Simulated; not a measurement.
# Rb3LuBe2: what a guessed cell relaxes into, part 3 of 3

Aim: relax a trial structure of Rb3LuBe2 and see where it ends.

DFT PBE, scalar-relativistic, plane waves, PAW. Earlier steps stand in the parts before.

## (5) Second relaxation, mesh chosen anew

Input file input.yaml:

```yaml
crystal:
  lattice:
    - [6.7737631956, 0.0, 0.0]
    - [-3.3868815978, 5.8662510067, 0.0]
    - [0.0, 0.0, 5.7519727217]
  atoms:
    - { symbol: Rb, position: [0.0, 0.5, 0.5] }
    - { symbol: Rb, position: [0.5, 0.0, 0.5] }
    - { symbol: Rb, position: [0.5, 0.5, 0.5] }
    - { symbol: Lu, position: [0.0, 0.0, 0.0] }
    - { symbol: Be, position: [0.6666666667, 0.3333333333, 0.0] }
    - { symbol: Be, position: [0.3333333333, 0.6666666667, 0.0] }
basis:
  ecutwfc: 420
kpoints:
  mp_grid: { grid: [6, 6, 8] }
hamiltonian:
  xc: pbe
scf:
  occupations: { method: gaussian, width: 0.1 }
output:
  forces: true
  stress: true
  eigenvalues: true
  write_density: true
  write_potential: true
  elf: true
  volumetric_format: npy
relax:
  adjacent_minimum: "off"
  f_tol: 0.01
  max_steps: 80
  cell: { stress_tol: 0.05 }
```

Command:

```console
> dft run input.yaml --threads 1 --pin off --max-ram 2560MiB --backend cpu --events-out ev --progress --plain --runs-dir out
```

The program printed:

```text
Warning: RAYON_NUM_THREADS=1 ignored (pool sized by the plan → 1); use --threads N
Engine: dft, x86_64-unknown-linux-gnu
Pseudopotentials: kind: paw
Pseudopotential: Rb, paw, valence charge 9, recommended cutoff 420 eV (normal), Rb.paw
Pseudopotential: Lu, paw, valence charge 25, recommended cutoff 420 eV (normal), Lu.paw
Pseudopotential: Be, paw, valence charge 2, recommended cutoff 420 eV (normal), Be.paw
Functional definition: PBE
  parameter kappa = 0.804
  parameter beta = 0.06672455060314922
  exchange = pbe_x(kappa = kappa, mu = beta*pi^2/3)
  correlation = pbe_c(beta = beta)
Crystal: 6 atoms, lattice volume = 228.564 Å³
Basis set: ecut = 420 eV, 4483 PW (Γ), exchange–correlation on 96×96×80 points (8 copies of the dense FFT grid, shifted against one another)
Bands: 34, of which v1, the nominal top of the filled ones, is band 28 counted from 1 (27 counted from 0)
Symmetry: 24 space group operations
Space group: P6/mmm (ITA 191), of the structure as read, at distance tolerance 6.1e-5 Å
k-points: 35 of 288
Non-local potential: Rb, projectors of the file, l = 0: 3, l = 1: 2, l = 2: 2
Non-local potential: Lu, projectors of the file, l = 0: 3, l = 1: 2, l = 2: 2, l = 3: 3
Non-local potential: Be, projectors of the file, l = 0: 2, l = 1: 2, l = 2: 1
PAW form: soft (Blöchl's): semilocal exchange-correlation on the pseudo side does not see the compensation charge
PAW one-centre angular grid: Rb, 110 points (default); XC on 64 Gauss nodes
PAW one-centre angular grid: Lu, 590 points (default); XC on 64 Gauss nodes
PAW one-centre angular grid: Be, 110 points (default); XC on 64 Gauss nodes
Initial density: superposition of atomic densities (neutral atoms: chi_scale 0, normalization atom), corrected by the library's trained network
Initial wavefunctions: pseudopotential atomic-orbital guess
Functional: x = pbe(κ = 0.804, μ = 0.2195149727645171), c = pbe(β = 0.06672455060314922)
SCF iter   1: F=—  HF=-24712.360402 eV  |F-HF|=—  |Δ(HF+E_count)|=         —  Δρ=4.74e-3  dr2=2.16e-1  ethr=1.77e-3  ⟨swp⟩=7.0  Hψ=4891  notcnv=0
preconditioner: auto → Kerker (q_TF=auto, 2.158 Å⁻¹)  [metal: Δε(μ)=0.027 eV  Ē_g=8.845 eV  σ=0.100 eV  W_gap=0.15  n_scr=44 (ndim 8)  ℏωp=15.9 eV  f_vac=0.000  D(μ)=5.56/eV (n_scr^D=26)]
SCF iter   2: F=—  HF=-24712.337805 eV  |F-HF|=—  |Δ(HF+E_count)|=   2.26e-2  Δρ=3.03e-3  dr2=1.02e-1  ethr=3.86e-4  ⟨swp⟩=1.1  Hψ=1474  notcnv=0
SCF iter   3: F=—  HF=-24712.321441 eV  |F-HF|=—  |Δ(HF+E_count)|=   1.64e-2  Δρ=1.55e-3  dr2=1.57e-2  ethr=1.82e-4  ⟨swp⟩=2.1  Hψ=1646  notcnv=0  defer=1
SCF iter   4: F=—  HF=-24712.315274 eV  |F-HF|=—  |Δ(HF+E_count)|=   6.17e-3  Δρ=8.32e-4  dr2=4.98e-3  ethr=2.80e-5  ⟨swp⟩=3.0  Hψ=2389  notcnv=0  defer=1
SCF iter   5: F=—  HF=-24712.314802 eV  |F-HF|=—  |Δ(HF+E_count)|=   4.72e-4  Δρ=4.18e-4  dr2=1.17e-3  ethr=8.89e-6  ⟨swp⟩=2.0  Hψ=1522  notcnv=0  defer=1
SCF iter   6: F=—  HF=-24712.314516 eV  |F-HF|=—  |Δ(HF+E_count)|=   2.86e-4  Δρ=1.71e-4  dr2=2.00e-4  ethr=2.09e-6  ⟨swp⟩=2.0  Hψ=1633  notcnv=0  defer=1
SCF iter   7: F=—  HF=-24712.314499 eV  |F-HF|=—  |Δ(HF+E_count)|=   1.71e-5  Δρ=6.39e-5  dr2=2.32e-5  ethr=3.57e-7  ⟨swp⟩=2.1  Hψ=1959  notcnv=0  defer=1
SCF iter   8: F=—  HF=-24712.314382 eV  |F-HF|=—  |Δ(HF+E_count)|=   1.16e-4  Δρ=2.01e-5  dr2=4.12e-6  ethr=4.14e-8  ⟨swp⟩=1.9  Hψ=1254  notcnv=0  defer=1
SCF iter   9: F=—  HF=-24712.314382 eV  |F-HF|=—  |Δ(HF+E_count)|=   5.95e-7  Δρ=6.16e-6  dr2=3.52e-7  ethr=7.35e-9  ⟨swp⟩=2.0  Hψ=1599  notcnv=0  defer=1
SCF iter  10: F=-24712.314382 eV  HF=-24712.314382 eV  |F-HF|=1.20e-9  |Δ(HF+E_count)|=   4.45e-8  Δρ=1.46e-6  dr2=8.55e-9  ethr=1.79e-10  ⟨swp⟩=11.6  Hψ=8925  notcnv=0
SCF 1 converged in 10 iterations: F = -24712.314382 eV  dr2 = 8.55e-9
relax step   1: F+E_penalty+E_count = -24712.31438183 eV  Δ(F+E_penalty+E_count) = +0.000e0 eV  max|allowed force component| = 7.170e-17 eV/Å  Δτ_max = 0.0000 Å  P = -0.015 GPa  Ω = 228.564 Å³  (10 SCF iters, dr2 threshold 1.00e-7 eV, accepted)
Crystal: 6 atoms, lattice volume = 228.377 Å³
Initial density: handed on by an earlier stage of this run
Initial wavefunctions: those handed on with the density
iter 1 solved again at ethr=2.96e-7 eV; its pass at ethr=3.10e-3 eV (dr2=1.66e-4 eV) is discarded
SCF iter   1: F=—  HF=-24712.314790 eV  |F-HF|=—  |Δ(HF+E_count)|=         —  Δρ=1.02e-4  dr2=1.26e-4  ethr=2.96e-7  ⟨swp⟩=3.1  Hψ=6542  notcnv=0
preconditioner: auto → Kerker (q_TF=auto, 2.158 Å⁻¹)  [metal: Δε(μ)=0.006 eV  Ē_g=8.916 eV  σ=0.100 eV  W_gap=0.03  n_scr=44 (ndim 8)  ℏωp=15.9 eV  f_vac=0.000  D(μ)=6.91/eV (n_scr^D=46)]
SCF iter   2: F=—  HF=-24712.314780 eV  |F-HF|=—  |Δ(HF+E_count)|=   9.44e-6  Δρ=4.25e-5  dr2=1.75e-5  ethr=2.26e-7  ⟨swp⟩=1.9  Hψ=1264  notcnv=0
SCF iter   3: F=—  HF=-24712.314664 eV  |F-HF|=—  |Δ(HF+E_count)|=   1.16e-4  Δρ=2.47e-5  dr2=1.71e-6  ethr=3.13e-8  ⟨swp⟩=2.0  Hψ=1614  notcnv=0
SCF iter   4: F=—  HF=-24712.314662 eV  |F-HF|=—  |Δ(HF+E_count)|=   1.75e-6  Δρ=1.24e-5  dr2=6.34e-7  ethr=3.06e-9  ⟨swp⟩=2.0  Hψ=2178  notcnv=0
SCF iter   5: F=—  HF=-24712.314662 eV  |F-HF|=—  |Δ(HF+E_count)|=   7.40e-8  Δρ=3.64e-6  dr2=8.81e-8  ethr=1.13e-9  ⟨swp⟩=2.0  Hψ=2182  notcnv=0
SCF iter   6: F=-24712.314662 eV  HF=-24712.314662 eV  |F-HF|=6.18e-9  |Δ(HF+E_count)|=   2.23e-8  Δρ=1.30e-6  dr2=1.01e-8  ethr=4.12e-11  ⟨swp⟩=9.2  Hψ=8211  notcnv=0
SCF 2 converged in 6 iterations: F = -24712.314662 eV  dr2 = 1.01e-8
relax step   2: F+E_penalty+E_count = -24712.31466216 eV  Δ(F+E_penalty+E_count) = -2.803e-4 eV  max|allowed force component| = 4.626e-17 eV/Å  Δτ_max = 0.0000 Å  P = +0.004 GPa  Ω = 228.377 Å³  energy of the carried Pulay correction = +1.140e-5 eV  (6 SCF iters, dr2 threshold 2.31e-8 eV, accepted)
Crystal: 6 atoms, lattice volume = 228.496 Å³
iter 1 solved again at ethr=8.55e-7 eV; its pass at ethr=3.10e-3 eV (dr2=4.79e-4 eV) is discarded
SCF iter   1: F=—  HF=-24712.315090 eV  |F-HF|=—  |Δ(HF+E_count)|=         —  Δρ=1.59e-4  dr2=2.42e-4  ethr=8.55e-7  ⟨swp⟩=3.0  Hψ=7083  notcnv=0
preconditioner: auto → Kerker (q_TF=auto, 2.158 Å⁻¹)  [metal: Δε(μ)=0.022 eV  Ē_g=8.898 eV  σ=0.100 eV  W_gap=0.12  n_scr=44 (ndim 8)  ℏωp=15.9 eV  f_vac=0.000  D(μ)=6.80/eV (n_scr^D=46)]
SCF iter   2: F=—  HF=-24712.315064 eV  |F-HF|=—  |Δ(HF+E_count)|=   2.57e-5  Δρ=7.59e-5  dr2=4.16e-5  ethr=4.33e-7  ⟨swp⟩=1.9  Hψ=1248  notcnv=0
SCF iter   3: F=—  HF=-24712.315083 eV  |F-HF|=—  |Δ(HF+E_count)|=   1.92e-5  Δρ=2.81e-5  dr2=2.64e-6  ethr=7.44e-8  ⟨swp⟩=2.0  Hψ=1617  notcnv=0
SCF iter   4: F=—  HF=-24712.314939 eV  |F-HF|=—  |Δ(HF+E_count)|=   1.44e-4  Δρ=2.11e-5  dr2=1.59e-6  ethr=4.71e-9  ⟨swp⟩=2.9  Hψ=2244  notcnv=0
SCF iter   5: F=—  HF=-24712.314939 eV  |F-HF|=—  |Δ(HF+E_count)|=   2.88e-7  Δρ=9.47e-6  dr2=3.99e-7  ethr=2.83e-9  ⟨swp⟩=2.0  Hψ=1563  notcnv=0
SCF iter   6: F=—  HF=-24712.314939 eV  |F-HF|=—  |Δ(HF+E_count)|=   7.18e-8  Δρ=2.07e-6  dr2=2.16e-8  ethr=7.12e-10  ⟨swp⟩=2.2  Hψ=2177  notcnv=0
SCF iter   7: F=-24712.314939 eV  HF=-24712.314939 eV  |F-HF|=4.44e-10  |Δ(HF+E_count)|=   3.13e-9  Δρ=7.69e-7  dr2=2.01e-9  ethr=1.16e-11  ⟨swp⟩=11.9  Hψ=10174  notcnv=0
SCF 3 converged in 7 iterations: F = -24712.314939 eV  dr2 = 2.01e-9
relax step   3: F+E_penalty+E_count = -24712.31493879 eV  Δ(F+E_penalty+E_count) = -2.766e-4 eV  max|allowed force component| = 7.324e-17 eV/Å  Δτ_max = 0.0000 Å  P = +0.027 GPa  Ω = 228.496 Å³  energy of the carried Pulay correction = +5.066e-6 eV  (7 SCF iters, dr2 threshold 6.49e-9 eV, accepted)
Initial wavefunctions: pseudopotential atomic-orbital guess (no wavefunctions were taken with the density)
iter 1 solved again at ethr=4.25e-6 eV; its pass at ethr=3.10e-3 eV (dr2=2.38e-3 eV) is discarded
SCF iter   1: F=—  HF=-24712.315058 eV  |F-HF|=—  |Δ(HF+E_count)|=         —  Δρ=6.51e-6  dr2=1.51e-8  ethr=4.25e-6  ⟨swp⟩=3.1  Hψ=8239  notcnv=0
eigensolver tolerance schedule: the retry pair's looser diagonalisation over-reported the residual by 157158.41 of it (diagonalisation noise at an unbounded share of the residual, at the tolerance the schedule requests for it); recorded, not acted on — ethr = c·dr2/N_el stays at c = 1.0e-1
preconditioner: auto → Kerker (q_TF=auto, 2.158 Å⁻¹)  [metal: Δε(μ)=0.010 eV  Ē_g=8.910 eV  σ=0.100 eV  W_gap=0.06  n_scr=44 (ndim 8)  ℏωp=15.9 eV  f_vac=0.000  D(μ)=6.84/eV (n_scr^D=46)]
SCF iter   2: F=—  HF=-24712.314934 eV  |F-HF|=—  |Δ(HF+E_count)|=   1.24e-4  Δρ=3.31e-6  dr2=3.87e-9  ethr=2.70e-11  ⟨swp⟩=4.1  Hψ=3619  notcnv=0
SCF iter   3: F=—  HF=-24712.314934 eV  |F-HF|=—  |Δ(HF+E_count)|=   1.40e-7  Δρ=2.35e-6  dr2=2.02e-9  ethr=6.90e-12  ⟨swp⟩=2.0  Hψ=2166  notcnv=0
SCF iter   4: F=—  HF=-24712.314934 eV  |F-HF|=—  |Δ(HF+E_count)|=   1.09e-7  Δρ=1.15e-6  dr2=7.08e-10  ethr=3.61e-12  ⟨swp⟩=2.0  Hψ=1919  notcnv=0
SCF iter   5: F=-24712.314934 eV  HF=-24712.314934 eV  |F-HF|=2.76e-10  |Δ(HF+E_count)|=   2.72e-8  Δρ=1.50e-7  dr2=5.81e-11  ethr=1.00e-12  ⟨swp⟩=5.5  Hψ=6947  notcnv=0
SCF 4 converged in 5 iterations: F = -24712.314934 eV  dr2 = 5.81e-11
relax step   4: F+E_penalty+E_count = -24712.31493402 eV  Δ(F+E_penalty+E_count) = +4.776e-6 eV  max|allowed force component| = 7.324e-17 eV/Å  Δτ_max = 0.0000 Å  P = +0.027 GPa  Ω = 228.496 Å³  stress off target by 3.11e-2 GPa  SCF on the basis re-selected at this cell (its energy is not comparable with the rows above)  (5 SCF iters)
basis re-selected at this cell: Δ(F+E_penalty+E_count) = +4.776e-6 eV, ΔP = +0.000 GPa vs the last step (what re-selecting the basis moved, of the pressure what is left beyond the Pulay correction that the steps carried, after the strain that the cell walked since its last selection, with what the two solves' SCF thresholds leave and, on support functions, any second-order correction that the steps lacked; it is no measure of the basis error at this ecutwfc). This SCF's stress stands 3.11e-2 GPa from its target on what of the cell is left free (relax.cell.stress_tol is 5.00e-2 GPa) and its largest allowed force component is 7.32e-17 eV/Å (relax.f_tol is 1.00e-2 eV/Å): within both
SCF converged after 5 iterations
Free energy (F): -24712.314934 eV
Harris-Foulkes:  -24712.314934 eV  (|F-HF|=2.76e-10)
Internal energy: -24712.280741 eV  (E = F + TS)
E sigma→0 (E₀):  -24712.297838 eV
Entropy (-TS):   -0.034193 eV (-5.699 meV/atom)
Fermi energy:    5.206250 eV
--- Per-component energies (eV) ---
  E_band       = -515.646818
  E_kinetic    = 1012.019872
  E_local      = -10795.741267  (includes V_loc(G=0)·N_el)
  E_nonlocal   = 1111.365150
  E_hartree    = 4305.507053
  E_xc         = -637.180382
  E_vxc        = -694.577040  (∫ρ·V_xc dr)
  E_paw        = -15347.119268  (= ΣΔE_a)
  E_vpaw       = 240.272525  (= ΣTr[D̂ρ^β])
  E_aug_tail   = 0.000030  (compensation charges beyond the density's cutoff)
  E_ewald      = -4361.131930
  E_smearing   = -0.034193  (= −TS)
  E_closure    = 0.000000  (closes the sum)
  Σ components = -24712.314934   (vs F -24712.314934, Δ=0.00e0)
--- Forces (eV/Å), atoms counted from 1 ---
  atom   1  Rb     0.00000000     0.00000000     0.00000000
  atom   2  Rb     0.00000000     0.00000000     0.00000000
  atom   3  Rb     0.00000000     0.00000000     0.00000000
  atom   4  Lu    -0.00000000     0.00000000     0.00000000
  atom   5  Be     0.00000000    -0.00000000     0.00000000
  atom   6  Be     0.00000000     0.00000000     0.00000000
  max |Σ_I F_I| component: 1.85e-17 eV/Å
--- Stress (GPa, compression-positive) ---
        0.031056       0.000000       0.000000
        0.000000       0.031056       0.000000
        0.000000       0.000000       0.019484
  P = ⅓ Tr σ = 0.0272 GPa (0.272 kbar)
--- Band table (eV; the first three rows and the last of 35) ---
  k-point 0: bands = ["-53.2847", "-23.8792", "-23.8420", "-23.8420", "-23.4421", "-23.2055", "-23.2055", "-8.7089", "-7.9205", "-7.9205", "-7.4732", "-7.1303", "-7.1303", "-6.9390", "-6.8339", "-6.8339", "-1.9603", "-1.9601", "-1.9601", "-1.9532", "-1.9532", "-1.9280", "-1.9273", "0.8375", "3.7206", "4.0480", "4.4793", "4.4793", "5.1655", "5.8777", "5.8777", "5.8916", "6.0173", "6.0173"]
  k-point 1: bands = ["-53.2847", "-23.8793", "-23.8420", "-23.8420", "-23.4420", "-23.2055", "-23.2055", "-8.7085", "-7.9202", "-7.9202", "-7.4787", "-7.1330", "-7.1330", "-6.9389", "-6.8338", "-6.8338", "-1.9604", "-1.9601", "-1.9601", "-1.9532", "-1.9532", "-1.9280", "-1.9273", "0.9259", "3.8004", "3.8502", "4.5472", "4.5472", "5.2942", "5.4723", "5.7871", "5.7871", "6.0413", "6.0413"]
  k-point 2: bands = ["-53.2847", "-23.8795", "-23.8420", "-23.8420", "-23.4418", "-23.2054", "-23.2054", "-8.7074", "-7.9196", "-7.9196", "-7.4920", "-7.1394", "-7.1394", "-6.9387", "-6.8336", "-6.8336", "-1.9607", "-1.9600", "-1.9600", "-1.9533", "-1.9533", "-1.9281", "-1.9273", "1.1703", "3.5459", "3.9814", "4.6592", "4.7261", "4.7261", "5.6328", "5.6328", "6.0450", "6.0450", "6.0780"]
  k-point 34: bands = ["-53.2847", "-23.8796", "-23.8420", "-23.8420", "-23.3259", "-23.3259", "-23.2058", "-8.0285", "-8.0285", "-7.6996", "-7.3329", "-7.3329", "-7.2574", "-7.2574", "-7.1511", "-7.1087", "-1.9609", "-1.9600", "-1.9600", "-1.9532", "-1.9532", "-1.9278", "-1.9274", "2.6153", "2.6153", "2.8741", "4.8390", "4.8390", "5.2389", "5.5330", "5.5330", "6.1799", "6.3769", "6.3769"]
--- Relaxed structure (3 steps of the walk, 3 accepted, 1 SCFs on fresh bases) ---
  F+E_penalty+E_count = -24712.31493402 eV   max|allowed force component| = 7.324e-17 eV/Å   (the final SCF, on the basis selected at the relaxed cell)
  cell:  # Å, volume = 228.4956 Å³
    - [6.792922713731407, 0.0, 0.0]
    - [-3.3964613568657036, 5.882843636035727, 0.0]
    - [0.0, 0.0, 5.717865267475806]
  atoms:
    - { symbol: Rb, position: [-2.7755575615628914e-17, 0.49999999999999994, 0.49999999999999994] }
    - { symbol: Rb, position: [0.5, -6.474939156975658e-35, 0.49999999999999994] }
    - { symbol: Rb, position: [0.5, 0.49999999999999994, 0.49999999999999994] }
    - { symbol: Lu, position: [-8.435863727118259e-35, -9.210828941613252e-35, 0.0] }
    - { symbol: Be, position: [0.6666666666666667, 0.33333333333333326, 0.0] }
    - { symbol: Be, position: [0.3333333333333333, 0.6666666666666667, 0.0] }
```

It took 53 s on 1 thread of Intel Xeon 6975P-C (Granite Rapids), shared host; peak memory 0.66 GiB.

The steps of the relaxation:

```csv
step,energy from step 1 (eV/cell),largest force component (eV/Å),pressure (GPa),volume (Å³)
1,0.0000,0.0000,-0.01,228.56
2,-0.0003,0.0000,0.00,228.38
3,-0.0006,0.0000,0.03,228.50
4,-0.0006,0.0000,0.03,228.50
```

Step 1 is the start. Step 4 repeats the geometry before it on a plane-wave basis chosen anew for that cell, so its energy need not be comparable with the rows above.

|  | before | after | change |
| --- | --- | --- | --- |
| a (Å) | 6.774 | 6.793 | +0.3 % |
| b (Å) | 6.774 | 6.793 | +0.3 % |
| c (Å) | 5.752 | 5.718 | -0.6 % |
| volume (Å³/atom) | 38.09 | 38.08 | 0.0 % |
| shortest distance (Å) | 3.387 | 3.396 | +0.3 % |
| space group (0.01 Å) | P6/mmm | P6/mmm | same |

Forces and stress were held to the start's 24 operations: a distortion of lower symmetry was not tested.

Density in a lattice plane of the grid's cell (edges 6.79 and 6.79 Å, at 0.000 of the third edge), which holds Lu and Be.

Ten even steps from '0' (0.05 e/Å³) to '9' (47.56 e/Å³):
```
520000000000000000000025
000000000000000000000011
000000000000000000000000
000000000000000000000000
000000000000000000000000
000000000000000000000000
000000000000000000000000
000000000000000000000000
000000000000000000000000
000000000000000000000000
000000000000000000000000
000000000000000000000000
000000000000000000000000
000000000000000000000000
000000000000000000000000
000000000000000000000000
000000000000000000000000
011000000000000000000000
552000000000000000000002
961000000000000000000016
```
Columns run along the first of these edges and rows up along the second, over one cell in 24 and 20 even steps from the bottom left corner. Atoms in the plane (fractional): Lu at (1.00, 1.00), Be at (0.67, 0.33), Be at (0.33, 0.67).

ELF in the same plane.

Ten even steps from ' ' (0.00) to '@' (0.87):
```
@@@@##--..::--======++++++++======--....--%%@@@@
@@**::..::==++****########****++==--....==##@@@@
--....::==++##%%%%@@@@@@@@%%##**++--....::==**++
....::==**##%%@@@@%%%%@@@@@@##**++--............
::--==**##@@@@##==::==%%@@@@##**==--::..........
====++##%%@@##..    ::%%@@%%**++====------------
====**%%@@%%--      ++@@@@##++======++++++++++==
====**%%@@##--..::++%%%%##++====++**######**++==
==++**%%@@%%####%%@@%%##++====++##%%%%%%%%##**==
==++**%%@@@@@@@@@@%%**++==++**%%@@@@@@@@@@%%**++
====**##%%%%%%%%##++====++##%%@@%%####%%@@%%**++
====++**######**++====++##%%%%++::..--##@@%%**==
====++++++++++======++##@@@@++      --%%@@%%**==
==------------====++**%%@@%%::    ..##@@%%##++==
::..........::--==**##@@@@%%==::==##@@@@##**==--
..............--++**##@@@@@@%%%%@@@@%%##**==::..
--++**==::....--++**##%%@@@@@@@@%%%%##++==::....
@@@@@@##==....--==++****########****++==::..::**
@@@@@@%%--....--======++++++++======--::..--##@@
@@@@@@**::..::======================::..::**@@@@
```
Columns run along the first of these edges and rows up along the second, over one cell in 24 and 20 even steps from the bottom left corner. Atoms in the plane (fractional): Lu at (1.00, 1.00), Be at (0.67, 0.33), Be at (0.33, 0.67).

Both are smooth fields of the valence electrons: close to the nuclei they are not physical.

The highest ELF values outside the cores: 0.84 in the shell around Be, 1.0 Å from Be; 0.66 between the atoms, 2.2 Å from Lu.

## (6) Outcome

This closing draws on all 3 parts. Changes of volume or cell count from the first structure of part 1.

| quantity | value |
| --- | --- |
| symmetry at the end (tolerance 0.05 Å) | space group P6/mmm (No. 191) |
| conventional cell | a = 6.793 Å, b = 6.793 Å, c = 5.718 Å, α = 90.00°, β = 90.00°, γ = 120.00° |
| volume | 38.08 Å³/atom |
| energy over the elements | +1.28 eV/atom |
| gap on the mesh | none (metal) |

What this shows: The symmetry goes from space group P6mm (No. 183) to space group P6/mmm (No. 191), and the volume per atom grows by 35.4 % from the first guess. With a positive formation energy it can't be a ground state. No finished test with a distortion of lower symmetry is shown, so the end may be a saddle point. Spin-orbit coupling is left out for Lu.
